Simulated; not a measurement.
# Si: response to strain

Si is deformed so: zz strain of -1 %. What stress and forces result, by LAPW, PAW and all-electron datasets made for the crystal?

Computed with an electronic-structure code (DFT LDA, scalar-relativistic, unless a step's input says otherwise).

### Step 1. The structure to begin with

The structure is orthorhombic, space group Imma (No. 74). The conventional cell has a = 4.502 Å, b = 4.737 Å, c = 2.550 Å, α = 90.00°, β = 90.00°, γ = 90.00°. Around Si (site symmetry mm2) lie 8 Si at 2.39 to 2.74 Å.

As a file:

```
CELL_PARAMETERS angstrom
-2.25100 2.36850 1.27500
2.25100 -2.36850 1.27500
2.25100 2.36850 -1.27500
ATOMIC_POSITIONS crystal
Si 0.80700 0.55700 0.25000
Si 0.19300 0.44300 0.75000
```

Atoms are numbered in the order of the input: Si1, Si2.

### Step 2. After the deformation

Space group Imma before, Imma after.

### Step 3. Full-potential LAPW

input.yaml

```yaml
crystal:
  lattice:
    - [-2.251, 2.3685, 1.26225]
    - [2.251, -2.3685, 1.26225]
    - [2.251, 2.3685, -1.26225]
  atoms:
    - { symbol: Si, position: [0.807, 0.557, 0.25] }
    - { symbol: Si, position: [0.193, 0.443, 0.75] }
kpoints:
  mp_grid: { grid: [16, 16, 16] }
  band_path:
    path:
      - [0.0, 0.0, 0.0]
      - [0.5, -0.5, 0.5]
      - [0.4758105458, -0.4758105458, 0.5241894542]
      - [-0.4758105458, 0.4758105458, 0.4758105458]
      - [0.0, 0.0, 0.0]
      - [0.3210041919, 0.3210041919, -0.3210041919]
      - [0.6789958081, -0.3210041919, 0.3210041919]
      - [0.5, -0.5, 0.5]
      - [0.0, 0.0, 0.0]
    npoints: 5
scf:
  occupations: { method: fermi_dirac, width: 0.05 }
hamiltonian:
  xc: lda
  pseudopotentials: { kind: all_electron, lapw: { basis_error: 0.0005 } }
output:
  forces: true
  stress: true
  eigenvalues: true
```

Started as:

```sh
> dft run input.yaml --threads 1 --pin off --max-ram 3072MiB --backend cpu --events-out ev --progress --plain --runs-dir out
```

What it wrote (excerpt; [...] marks lines left out):

```text
LAPW: plane waves up to 7.828 Å⁻¹, error target 5.0e-4 eV per atom; small_component_spin mean_spin; Si in spheres of 1.193 Å, 12 of its electrons in bands, Dirac shells []
[...]
Pseudopotentials: kind: all_electron
Pseudopotential: Si, LAPW, valence charge 12, Koelling and Harmon's equation, gaussian nucleus
Functional definition: SPW92
[...]
Crystal: 2 atoms, lattice volume = 26.919 Å³
Basis set: ecut = 233.46535363566147 eV, 219 PW (Γ), FFT grids on a1+a2, a2, a3, exchange–correlation at level 2
Bands: 16, of which v1, the nominal top of the filled ones, is band 12 counted from 1 (11 counted from 0)
Symmetry: 8 space group operations
Space group: Imma (ITA 74), of the structure as read, at distance tolerance 3.0e-5 Å
k-points: 621 of 4096
[...]
SCF iter   1: F=—  HF=-15729.873051 eV  |F-HF|=—  |Δ(HF+E_count)|=         —  Δρ=2.46e-2  dr2=8.86e-2  ethr=3.69e-4  ⟨swp⟩=2.9  Hψ=71035  notcnv=0
[...]
the basis was enlarged: its passes take 55.8 KiB over the memory plan, 1 of 1 planned eigensolver slots
[...]
SCF iter   6: F=-15729.848183 eV  HF=-15729.848183 eV  |F-HF|=1.11e-10  |Δ(HF+E_count)|=   4.28e-8  Δρ=1.44e-6  dr2=3.92e-10  ethr=4.23e-10  ⟨swp⟩=2.0  Hψ=26177  notcnv=0
[...]
the search or the solves at the SCF's close seem to have found levels that the self-consistency loop had missed (the run counts 2). By its estimate they hold under 1e-12 electrons; where the run keeps them, the occupations were computed again with them
NSCF: frozen V_eff on 41 k-points
SCF converged after 6 iterations
Free energy (F): -15729.848183 eV
[...]
E sigma→0 (E₀):  -15729.845157 eV
Entropy (-TS):   -0.006053 eV (-3.026 meV/atom)
Fermi energy:    13.061880 eV
[...]
--- Forces (eV/Å), atoms counted from 1 ---
  atom   1  Si     0.00000000     0.00000000     0.00458528
  atom   2  Si    -0.00000000    -0.00000000    -0.00458528
[...]
--- Stress (GPa, compression-positive) ---
       11.595831       0.000000       0.000000
        0.000000      12.957700      -0.000000
        0.000000      -0.000000      12.593084
  P = ⅓ Tr σ = 12.3822 GPa (123.822 kbar)
--- Band table (eV; the first three rows and the last of 621) ---
  k-point 0: bands = ["-120.2440", "-120.2381", "-77.1057", "-77.0961", "-77.0948", "-77.0896", "-77.0725", "-77.0486", "-1.7966", "10.0068", "10.5205", "11.2304", "14.1187", "20.8387", "22.0449", "23.2180"]
[...]
```

Wall time 26 s (1 thread of Intel Xeon 6975P-C (Granite Rapids), shared host); peak memory 0.74 GiB.

This run gives: pressure 12.38 GPa; no gap; largest force 0.005 eV/Å.

### Step 4. Frozen-core PAW

input.yaml

```yaml
crystal:
  lattice:
    - [-2.251, 2.3685, 1.26225]
    - [2.251, -2.3685, 1.26225]
    - [2.251, 2.3685, -1.26225]
  atoms:
    - { symbol: Si, position: [0.807, 0.557, 0.25] }
    - { symbol: Si, position: [0.193, 0.443, 0.75] }
kpoints:
  mp_grid: { grid: [16, 16, 16] }
scf:
  occupations: { method: fermi_dirac, width: 0.05 }
hamiltonian:
  xc: lda
  pseudopotentials: { kind: paw }
output:
  forces: true
  stress: true
  eigenvalues: true
  efg: { contact_densities: true }
  write_density: true
  write_potential: true
  elf: true
  volumetric_format: npy
```

Started as:

```sh
> dft run input.yaml --threads 1 --pin off --max-ram 3072MiB --backend cpu --events-out ev --progress --plain --runs-dir out
```

What it wrote (excerpt; [...] marks lines left out):

```text
[...]
Pseudopotentials: kind: paw
Pseudopotential: Si, paw, valence charge 4, recommended cutoff 420 eV (normal)
[... 1 set-up line as earlier in the session ...]
[...]
Crystal: 2 atoms, lattice volume = 26.919 Å³
Basis set: ecut = 420 eV, 521 PW (Γ)
Bands: 8, of which v1, the nominal top of the filled ones, is band 4 counted from 1 (3 counted from 0)
[... 2 set-up lines as earlier in the session ...]
k-points: 621 of 4096
[...]
SCF iter   1: F=—  HF=-1216.782928 eV  |F-HF|=—  |Δ(HF+E_count)|=         —  Δρ=5.66e-3  dr2=7.65e-3  ethr=1.77e-3  ⟨swp⟩=5.2  Hψ=40618  notcnv=0
[...]
SCF iter   6: F=-1216.779200 eV  HF=-1216.779200 eV  |F-HF|=3.41e-12  |Δ(HF+E_count)|=  5.57e-11  Δρ=4.17e-7  dr2=1.52e-11  ethr=1.22e-11  ⟨swp⟩=4.4  Hψ=22903  notcnv=0
[...]
SCF converged after 6 iterations
Free energy (F): -1216.779200 eV
[...]
Entropy (-TS):   -0.006059 eV (-3.029 meV/atom)
Fermi energy:    11.218139 eV
[...]
--- Forces (eV/Å), atoms counted from 1 ---
  atom   1  Si     0.00000000     0.00000000     0.00365718
  atom   2  Si    -0.00000000    -0.00000000    -0.00365718
[...]
--- Stress (GPa, compression-positive) ---
       11.627067       0.000000       0.000000
        0.000000      13.025571      -0.000000
        0.000000      -0.000000      12.618421
  P = ⅓ Tr σ = 12.4237 GPa (124.237 kbar)
--- PAW observables at the nuclei: V_zz in 10²¹ V/m², potentials from the cell's mean, atoms counted from 1 ---
  atom   1  Si V_zz =    -2.502747   η = 0.1740   by run symmetry: allowed
            electrostatic potential = -1364.057648 V   contact ρ = 12695.171782 e/Å³
  atom   2  Si V_zz =    -2.502747   η = 0.1740   by run symmetry: allowed
            electrostatic potential = -1364.057648 V   contact ρ = 12695.171782 e/Å³
--- Band table (eV; the first three rows and the last of 621) ---
  k-point 0: bands = ["-3.6402", "8.1644", "8.6788", "9.3871", "12.2696", "18.9909", "20.2002", "21.3728"]
[...]
```

Run time: 5.2 s. Hardware: 1 thread of Intel Xeon 6975P-C (Granite Rapids), shared host; peak memory 0.45 GiB.

Read from it: pressure 12.42 GPa; no gap; largest force 0.004 eV/Å; Vzz Si1 -2.50 (η = 0.17) (10²¹ V/m²).

The fields are shown in the conventional cell of this run's space group, carried over from its grid by interpolation.

Density in a lattice plane of the grid's cell (edges 4.50 and 2.52 Å, at 0.250 of the third edge), which holds Si.

Ten even steps from '0' (0.06 e/Å³) to '9' (0.47 e/Å³):
```
888777899730003799877788
889988899852125899888998
568999999986568999999986
125899888998889988899852
003799877788888777899730
003688666677877666688630
235777655667776655677753
677776555678887655567777
988765556788988765556788
887655567777677776555678
776655677753235777655667
877666688630003688666677
```
Columns run along the first of these edges and rows up along the second, over one cell in 24 and 12 even steps from the bottom left corner. Atoms in the plane (fractional): Si at (0.00, 0.56), Si at (0.50, 0.94).

ELF in the same plane.

Values, 6 rows by 12 columns:
```
0.58 0.68 0.77 0.80 0.76 0.36 0.29 0.36 0.76 0.80 0.77 0.68
0.29 0.36 0.76 0.80 0.77 0.68 0.58 0.68 0.77 0.80 0.76 0.36
0.45 0.26 0.62 0.66 0.60 0.68 0.72 0.68 0.60 0.66 0.62 0.26
0.45 0.51 0.60 0.50 0.53 0.69 0.75 0.69 0.53 0.50 0.60 0.51
0.75 0.69 0.53 0.50 0.60 0.51 0.45 0.51 0.60 0.50 0.53 0.69
0.72 0.68 0.60 0.66 0.62 0.26 0.45 0.26 0.62 0.66 0.60 0.68
```
Columns run along the first of these edges and rows up along the second, over one cell in 12 and 6 even steps from the bottom left corner. Atoms in the plane (fractional): Si at (0.00, 0.56), Si at (0.50, 0.94).

Both are smooth fields of the valence electrons: close to the nuclei they are not physical.

Outside the cores ELF peaks at 0.90 on the Si–Si line, 1.2 Å from Si.

### Step 5. All-electron PAW on datasets made for the crystal

Edit input.yaml of step 4 so:

```diff
@@ -14,3 +14,3 @@
   xc: lda
-  pseudopotentials: { kind: paw }
+  pseudopotentials: { kind: all_electron, datasets: crystal }
 output:
@@ -20,5 +20 @@
   efg: { contact_densities: true }
-  write_density: true
-  write_potential: true
-  elf: true
-  volumetric_format: npy
```

Started as:

```sh
> dft run input.yaml --threads 1 --pin off --max-ram 3072MiB --backend cpu --events-out ev --progress --plain --runs-dir out
```

What it wrote (excerpt; [...] marks lines left out):

```text
[...]
[... 1 set-up line as earlier in the session ...]
Pseudopotential: Si, paw, valence charge 12, recommended cutoff 220 eV (normal), Koelling and Harmon's equation, gaussian nucleus
[... 1 set-up line as earlier in the session ...]
[...]
Crystal: 2 atoms, lattice volume = 26.919 Å³
Basis set: ecut = 220 eV, 191 PW (Γ)
Bands: 8, of which v1, the nominal top of the filled ones, is band 4 counted from 1 (3 counted from 0)
[... 2 set-up lines as earlier in the session ...]
k-points: 621 of 4096
[...]
SCF iter   1: F=—  HF=-15729.775403 eV  |F-HF|=—  |Δ(HF+E_count)|=         —  Δρ=2.80e-2  dr2=1.16e-1  ethr=1.36e-3  ⟨swp⟩=4.1  Hψ=35848  notcnv=0
[...]
SCF iter   6: F=-15729.848387 eV  HF=-15729.848387 eV  |F-HF|=1.07e-9  |Δ(HF+E_count)|=   4.08e-8  Δρ=2.48e-6  dr2=1.66e-9  ethr=1.91e-10  ⟨swp⟩=3.5  Hψ=10559  notcnv=0  defer=2
[...]
--- Forces (eV/Å), atoms counted from 1 ---
  atom   1  Si     0.00000000     0.00000000     0.00453843
  atom   2  Si    -0.00000000    -0.00000000    -0.00453843
[...]
--- Stress (GPa, compression-positive) ---
       11.594969       0.000000       0.000000
        0.000000      12.955935      -0.000000
        0.000000      -0.000000      12.590470
  P = ⅓ Tr σ = 12.3805 GPa (123.805 kbar)
  It holds what live shells' own plane waves past their cutoff add
--- PAW observables at the nuclei: V_zz in 10²¹ V/m², potentials from the cell's mean, atoms counted from 1 ---
  atom   1  Si V_zz =    -2.490747   η = 0.1751   by run symmetry: allowed
            electrostatic potential = -1360.789305 V   contact ρ = 12703.983817 e/Å³
  atom   2  Si V_zz =    -2.490747   η = 0.1751   by run symmetry: allowed
            electrostatic potential = -1360.789305 V   contact ρ = 12703.983817 e/Å³
--- Band table (eV; the first three rows and the last of 621) ---
  k-point 0: bands = ["-1.7966", "10.0068", "10.5204", "11.2304", "14.1186", "20.8388", "22.0449"]
[...]
```

It took 9.6 s on 1 thread of Intel Xeon 6975P-C (Granite Rapids), shared host; peak memory 0.54 GiB.

In short: pressure 12.38 GPa; no gap; largest force 0.005 eV/Å; Vzz Si1 -2.49 (η = 0.18) (10²¹ V/m²).

### Step 6. Side by side

Stress (GPa, compression positive):

```tsv
method	xx	yy	zz	yz	xz	xy
LAPW	11.60	12.96	12.59	0.00	0.00	0.00
PAW	11.63	13.03	12.62	0.00	0.00	0.00
crystal datasets	11.59	12.96	12.59	0.00	0.00	0.00
```

Forces (eV/Å):

```tsv
atom	LAPW x	LAPW y	LAPW z	PAW x	PAW y	PAW z	crystal datasets x	crystal datasets y	crystal datasets z
Si1	0.000	0.000	0.005	0.000	0.000	0.004	0.000	0.000	0.005
Si2	0.000	0.000	-0.005	0.000	0.000	-0.004	0.000	0.000	-0.005
```

| method | pressure (GPa) | largest force (eV/Å) | Vzz Si1 (10²¹ V/m²) | SCF cycles, all passes |
| --- | --- | --- | --- | --- |
| LAPW | 12.38 | 0.005 | – | 6 |
| PAW | 12.42 | 0.004 | -2.50 | 6 |
| crystal datasets | 12.38 | 0.005 | -2.49 | 6 |

### Step 7. Results

```
                                 quantity                                              value
                                 pressure  LAPW 12.38, PAW 12.42, crystal datasets 12.38 GPa
largest shear or deviatoric stress (LAPW)                                           0.79 GPa
```

**Reading.** The largest part of the stress beyond the pressure is 0.79 GPa in size, in the xx component; the atoms are carried along and not relaxed. No run of the undeformed cell stands beside it, so the pressure holds what the given cell had before the change. PAW: stress within 0.07 GPa of LAPW. Crystal datasets: stress within 0.01 GPa of LAPW.
